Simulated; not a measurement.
# In in [Kr] 4d10 5s2 5p1: an all-electron calculation

Wanted: eigenvalues, radial structure and energy terms of neutral indium.

Method: Dirac Kohn-Sham, PBE, spin-unpolarised, spherical densities, finite nucleus; open shells are shared between the two j in proportion to 2j + 1. Code: a radial shooting solver on a logarithmic mesh, Libxc functionals.

**1. What is computed**

- element: indium (Z = 49)
- charge: 0
- electrons: 49
- configuration: [Kr] 4d10 5s2 5p1
- nuclear rms radius: 4.6156 fm

Outer shells as boxes (Hund's rule):

In
```
[Kr] core
4d [↑↓][↑↓][↑↓][↑↓][↑↓]
5s [↑↓]
5p [↑ ][  ][  ]
```

**2. The calculation**

The run's settings:

```text
Z 49
configuration [Kr] 4d10 5s2 5p1
relativity Dirac
functional pbe,pbe
spin unpolarised
j_filling average
nucleus finite rms 4.6156 fm
c 137.035999084
```

Q: Predict the outcome of this run.

The runs gave:

| quantity | value |
| --- | --- |
| total energy | -5883.07220 hartree |
| exchange-correlation share of it | 2.72 % |
| −T/E | 1.0507 |
| highest occupied level | 5p3/2, -2.427 eV |
| most extended occupied level | 5p3/2, <r> = 3.81 bohr |
| radius at density 0.001 e/bohr³ | 4.63 bohr |
| maxima of the radial density | 4 |
| ionisation energy, NIST | 5.786 (exp.) eV |

What this shows: 5 principal shells are occupied and 4 maxima appear in the radial density; where shells overlap, one shows as a shoulder or not at all. Relativity lifts −T/E to 1.051. The top level binds by 2.427 eV, 42 % of the NIST ionisation energy of 5.786 eV; the potential of a semilocal functional falls off too fast, so its top eigenvalue is too shallow. Spin polarisation and multiplet splitting are left out. Sharing an open shell by 2j + 1 raises it above the true ground level by a part of the spin-orbit splitting, which enters the differences from NIST.

**Sources of the measured values.**

NIST reports: ionisation energy of In 5.78636 eV.

Time and hardware: the run behind this took 0.16 s of wall time on one thread (processor not recorded).
